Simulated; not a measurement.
# Al2Ru: how settings move the results, part 2 of 2

The task, for Al2Ru: sweep the mixing preconditioner, then test the SCF method.

DFT PBEsol, scalar-relativistic, plane waves, PAW.

## 7. Summary: the mixing preconditioner

Each run starts from the atoms' densities, without the program's better default start.

```
mixing preconditioner  converged  SCF cycles  energy above the lowest (meV/atom)  CPU time
                 none        yes           8                                0.00      30 s
               kerker        yes           8                                0.00      25 s
                 ldos        yes           8                                0.00      42 s
         local-kerker        yes           8                                0.00      31 s
```

Times: CPU seconds on a shared machine, a rough guide.

Residual dr2 (eV) at cycles 1, 3, 5 and 9:

```
mixing preconditioner        1        3        5     9
                 none  8.9e+00  9.0e-01  3.7e-04  done
               kerker  8.9e+00  2.8e-01  2.5e-04  done
                 ldos  8.9e+00  7.4e-01  2.1e-03  done
         local-kerker  8.9e+00  1.9e-01  1.5e-04  done
```

## 8. SCF method set to broyden

The input, input.yaml:

```yaml
crystal:
  lattice:
    - [0.0, 3.9898374997, 4.3915250777]
    - [2.3524746913, 0.0, 4.3915250777]
    - [2.3524746913, 3.9898374997, 0.0]
  atoms:
    - { symbol: Al, position: [0.07906103, 0.42093897, 0.07906103] }
    - { symbol: Al, position: [0.42093897, 0.07906103, 0.42093897] }
    - { symbol: Al, position: [0.17093897, 0.82906103, 0.17093897] }
    - { symbol: Al, position: [0.82906103, 0.17093897, 0.82906103] }
    - { symbol: Ru, position: [0.75, 0.75, 0.75] }
    - { symbol: Ru, position: [0.5, 0.5, 0.5] }
basis:
  ecutwfc: 420
kpoints:
  mp_grid: { grid: [10, 10, 10] }
hamiltonian:
  xc: pbesol
scf:
  occupations: { method: gaussian, width: 0.01 }
  mixing: { algorithm: broyden }
  max_iter: 120
  lower_state_search: "off"
  initial_density: { chi_scale: 0, normalization: atom }
output:
  forces: true
  stress: true
  eigenvalues: true
```

Started as:

```sh
$ dft run input.yaml --threads 1 --pin off --max-ram 2560MiB --backend cpu --events-out ev --progress --plain --runs-dir out
```

The log of the run (excerpt; [...] marks lines left out):

```text
Warning: RAYON_NUM_THREADS=1 ignored (pool sized by the plan → 1); use --threads N
[...]
Pseudopotentials: kind: paw
Pseudopotential: Al, paw, valence charge 3, recommended cutoff 420 eV (normal), Al.paw
Pseudopotential: Ru, paw, valence charge 16, recommended cutoff 420 eV (normal), Ru.paw
Functional definition: PBEsol
[...]
Crystal: 6 atoms, lattice volume = 82.438 Å³
Basis set: ecut = 420 eV, 1625 PW (Γ), exchange–correlation on 80×72×64 points (8 copies of the dense FFT grid, shifted against one another)
Bands: 28, of which v1, the nominal top of the filled ones, is band 22 counted from 1 (21 counted from 0)
Symmetry: 8 space group operations
Space group: Fddd (ITA 70), of the structure as read, at distance tolerance 4.4e-5 Å
k-points: 171 of 1000
[...]
SCF iter   1: F=—  HF=-13737.231510 eV  |F-HF|=—  |Δ(HF+E_count)|=         —  Δρ=9.50e-2  dr2=8.87e0  ethr=3.10e-3  ⟨swp⟩=7.1  Hψ=22389  notcnv=0
[...]
SCF converged after 8 iterations
Stability not checked: this state was not tested for a lower state beside it, because the mixer in use, unlike msr1, does not test its closes by its own steps (another_mixer; see scf.mixing.algorithm and scf.lower_state_search)
Free energy (F): -13735.319826 eV
[...]
E sigma→0 (E₀):  -13735.319826 eV
Fermi energy:    14.122206 eV
[...]
--- Forces (eV/Å), atoms counted from 1 ---
  atom   1  Al     0.00000000    -0.01499711     0.00000000
  atom   2  Al     0.00000000     0.01499711     0.00000000
  atom   3  Al     0.00000000     0.01499711     0.00000000
  atom   4  Al     0.00000000    -0.01499711     0.00000000
  atom   5  Ru     0.00000000     0.00000000     0.00000000
  atom   6  Ru     0.00000000     0.00000000     0.00000000
[...]
--- Stress (GPa, compression-positive) ---
       -0.523562       0.000000       0.000000
        0.000000      -0.361417       0.000000
        0.000000       0.000000      -0.698226
  P = ⅓ Tr σ = -0.5277 GPa (-5.277 kbar)
--- Band table (eV; the first three rows and the last of 171) ---
[... band rows left out ...]
[...]
```

Run time: 44 s. Hardware: 1 thread of Intel Xeon at 2.70GHz, shared host; peak memory 0.56 GiB.

This run gives -2289.2200 eV/atom at zero smearing, pressure -0.53 GPa, largest force 0.015 eV/Å and a gap of 0.08 eV on the mesh.

## 9. SCF method set to msr1

input.yaml: that of step 8 with these lines changed.

```diff
@@ -20,3 +20,3 @@
   occupations: { method: gaussian, width: 0.01 }
-  mixing: { algorithm: broyden }
+  mixing: { algorithm: msr1 }
   max_iter: 120
```

Started as:

```sh
$ dft run input.yaml --threads 1 --pin off --max-ram 2560MiB --backend cpu --events-out ev --progress --plain --runs-dir out
```

The log of the run (excerpt; [...] marks lines left out):

```text
Warning: RAYON_NUM_THREADS=1 ignored (pool sized by the plan → 1); use --threads N
[...]
[... 4 set-up lines as earlier in the session ...]
[...]
Crystal: 6 atoms, lattice volume = 82.438 Å³
Basis set: ecut = 420 eV, 1625 PW (Γ), exchange–correlation on 80×72×64 points (8 copies of the dense FFT grid, shifted against one another)
Bands: 28, of which v1, the nominal top of the filled ones, is band 22 counted from 1 (21 counted from 0)
[... 2 set-up lines as earlier in the session ...]
k-points: 171 of 1000
[...]
SCF iter   1: F=—  HF=-13737.231526 eV  |F-HF|=—  |Δ(HF+E_count)|=         —  Δρ=9.50e-2  dr2=8.87e0  ethr=3.10e-3  ⟨swp⟩=7.1  Hψ=22389  notcnv=0
[...]
the search or the solves at the SCF's close seem to have found levels that the self-consistency loop had missed (the run counts 1). By its estimate they hold under 1e-12 electrons; where the run keeps them, the occupations were computed again with them
[...]
SCF converged after 8 iterations
Free energy (F): -13735.319826 eV
[...]
E sigma→0 (E₀):  -13735.319826 eV
Fermi energy:    14.122238 eV
[...]
--- Forces (eV/Å), atoms counted from 1 ---
  atom   1  Al     0.00000000    -0.01498681     0.00000000
  atom   2  Al     0.00000000     0.01498681     0.00000000
  atom   3  Al     0.00000000     0.01498681     0.00000000
  atom   4  Al     0.00000000    -0.01498681     0.00000000
  atom   5  Ru     0.00000000     0.00000000     0.00000000
  atom   6  Ru     0.00000000     0.00000000     0.00000000
[...]
--- Stress (GPa, compression-positive) ---
       -0.523734       0.000000       0.000000
        0.000000      -0.361446       0.000000
        0.000000       0.000000      -0.698221
  P = ⅓ Tr σ = -0.5278 GPa (-5.278 kbar)
--- Band table (eV; the first three rows and the last of 171) ---
[... band rows left out ...]
[...]
```

Wall time 31 s (1 thread of Intel Xeon at 2.70GHz, shared host); peak memory 0.56 GiB.

This run gives -2289.2200 eV/atom at zero smearing, pressure -0.53 GPa, largest force 0.015 eV/Å and a gap of 0.08 eV on the mesh.

## 10. SCF method: direct-min

input.yaml: that of step 9 with these lines changed.

```diff
@@ -20,6 +20,3 @@
   occupations: { method: gaussian, width: 0.01 }
-  mixing: { algorithm: msr1 }
-  max_iter: 120
-  lower_state_search: "off"
-  initial_density: { chi_scale: 0, normalization: atom }
+  algorithm: direct_min
 output:
```

Started as:

```sh
$ dft run input.yaml --threads 1 --pin off --max-ram 2560MiB --backend cpu --events-out ev --progress --plain --runs-dir out
```

The log of the run (excerpt; [...] marks lines left out):

```text
Warning: RAYON_NUM_THREADS=1 ignored (pool sized by the plan → 1); use --threads N
[...]
[... 4 set-up lines as earlier in the session ...]
[...]
Crystal: 6 atoms, lattice volume = 82.438 Å³
Basis set: ecut = 420 eV, 1625 PW (Γ), exchange–correlation on 80×72×64 points (8 copies of the dense FFT grid, shifted against one another)
Bands: 28, of which v1, the nominal top of the filled ones, is band 22 counted from 1 (21 counted from 0)
[... 2 set-up lines as earlier in the session ...]
k-points: 171 of 1000
[...]
SCF iter   1: F=—  HF=-13735.325170 eV  |F-HF|=—  |Δ(HF+E_count)|=         —  Δρ=6.62e-3  dr2=3.97e-2  ethr=1.77e-3  ⟨swp⟩=11.3  Hψ=22973  notcnv=0
[...]
SCF converged after 6 iterations
Stability not checked: this state was not tested for a lower state beside it, because a direct minimisation reached the state, and no test of it is asked (direct_minimisation; see scf.lower_state_search)
Free energy (F): -13735.319826 eV
[...]
E sigma→0 (E₀):  -13735.319826 eV
Fermi energy:    14.122238 eV
[...]
--- Forces (eV/Å), atoms counted from 1 ---
  atom   1  Al     0.00000000    -0.01499408     0.00000000
  atom   2  Al     0.00000000     0.01499408     0.00000000
  atom   3  Al     0.00000000     0.01499408     0.00000000
  atom   4  Al    -0.00000000    -0.01499408     0.00000000
  atom   5  Ru     0.00000000     0.00000000     0.00000000
  atom   6  Ru     0.00000000     0.00000000     0.00000000
[...]
--- Stress (GPa, compression-positive) ---
       -0.523771       0.000000       0.000000
        0.000000      -0.361507       0.000000
        0.000000       0.000000      -0.698293
  P = ⅓ Tr σ = -0.5279 GPa (-5.279 kbar)
--- Band table (eV; the first three rows and the last of 171) ---
[...]
```

It took 71 s on 1 thread of Intel Xeon at 2.70GHz, shared host; peak memory 1 GiB.

Read-out: -2289.2200 eV/atom at zero smearing, pressure -0.53 GPa, largest force 0.015 eV/Å and a gap of 0.08 eV on the mesh.

## 11. SCF method: davidson

input.yaml: that of step 10 with these lines changed.

```diff
@@ -20,3 +20,3 @@
   occupations: { method: gaussian, width: 0.01 }
-  algorithm: direct_min
+  eigensolver: { kind: davidson }
 output:
```

Started as:

```sh
$ dft run input.yaml --threads 1 --pin off --max-ram 2560MiB --backend cpu --events-out ev --progress --plain --runs-dir out
```

The log of the run (excerpt; [...] marks lines left out):

```text
Warning: RAYON_NUM_THREADS=1 ignored (pool sized by the plan → 1); use --threads N
[...]
[... 4 set-up lines as earlier in the session ...]
[...]
Crystal: 6 atoms, lattice volume = 82.438 Å³
Basis set: ecut = 420 eV, 1625 PW (Γ), exchange–correlation on 80×72×64 points (8 copies of the dense FFT grid, shifted against one another)
Bands: 28, of which v1, the nominal top of the filled ones, is band 22 counted from 1 (21 counted from 0)
[... 2 set-up lines as earlier in the session ...]
k-points: 171 of 1000
[...]
SCF iter   1: F=—  HF=-13735.325191 eV  |F-HF|=—  |Δ(HF+E_count)|=         —  Δρ=6.62e-3  dr2=3.97e-2  ethr=1.77e-3  ⟨swp⟩=11.3  Hψ=22973  notcnv=0
[...]
SCF iter   7: F=-13735.319826 eV  HF=-13735.319826 eV  |F-HF|=7.29e-8  |Δ(HF+E_count)|=   3.73e-8  Δρ=7.34e-6  dr2=8.26e-8  ethr=7.03e-10  ⟨swp⟩=2.2  Hψ=8260  notcnv=0
[...]
SCF converged after 7 iterations
Free energy (F): -13735.319826 eV
[...]
E sigma→0 (E₀):  -13735.319826 eV
Fermi energy:    14.122283 eV
[...]
--- Forces (eV/Å), atoms counted from 1 ---
  atom   1  Al     0.00000000    -0.01493780     0.00000000
  atom   2  Al     0.00000000     0.01493780     0.00000000
  atom   3  Al     0.00000000     0.01493780     0.00000000
  atom   4  Al     0.00000000    -0.01493780     0.00000000
  atom   5  Ru     0.00000000     0.00000000     0.00000000
  atom   6  Ru     0.00000000     0.00000000     0.00000000
[...]
--- Stress (GPa, compression-positive) ---
       -0.524060       0.000000       0.000000
        0.000000      -0.361419       0.000000
        0.000000       0.000000      -0.698189
  P = ⅓ Tr σ = -0.5279 GPa (-5.279 kbar)
--- Band table (eV; the first three rows and the last of 171) ---
[... band rows left out ...]
[...]
```

It took 31 s on 1 thread of Intel Xeon at 2.70GHz, shared host; peak memory 0.52 GiB.

Result: -2289.2200 eV/atom at zero smearing, pressure -0.53 GPa, largest force 0.015 eV/Å and a gap of 0.08 eV on the mesh.

## 12. What the SCF method changes

Broyden and MSR1 are mixers and start from plain atomic densities here; direct minimisation and the Davidson eigensolver start from the program's default start, so the two pairs are not like for like.

```
SCF method  converged  SCF cycles  energy above the lowest (meV/atom)  CPU time
   broyden        yes           8                                0.00      44 s
      msr1        yes           8                                0.00      31 s
direct-min        yes           6                                0.00      71 s
  davidson        yes           7                                0.00      31 s
```

The times were taken beside other jobs on the same host; read them as orders of magnitude.

Residual dr2 (eV) at cycles 1, 3, 5 and 9:

```
SCF method        1        3        5     9
   broyden  8.9e+00  2.4e-01  2.3e-04  done
      msr1  8.9e+00  9.0e-01  3.7e-04  done
direct-min  4.0e-02  6.9e-05  6.2e-08  done
  davidson  4.0e-02  1.1e-04  2.1e-06  done
```

## 13. What came out

What follows sums up all 2 parts.

| quantity | value |
| --- | --- |
| fewest cycles, mixing preconditioner | 8 with none, kerker, ldos and local-kerker |
| fewest cycles, SCF method | 6 with direct-min |

**Reading.** The mixing preconditioner leaves the count of cycles at 8. All converged runs end on the same energy: here the setting changes the path, not the answer. Cycles by SCF method: 6 for direct-min, up to 8 for broyden and msr1. 
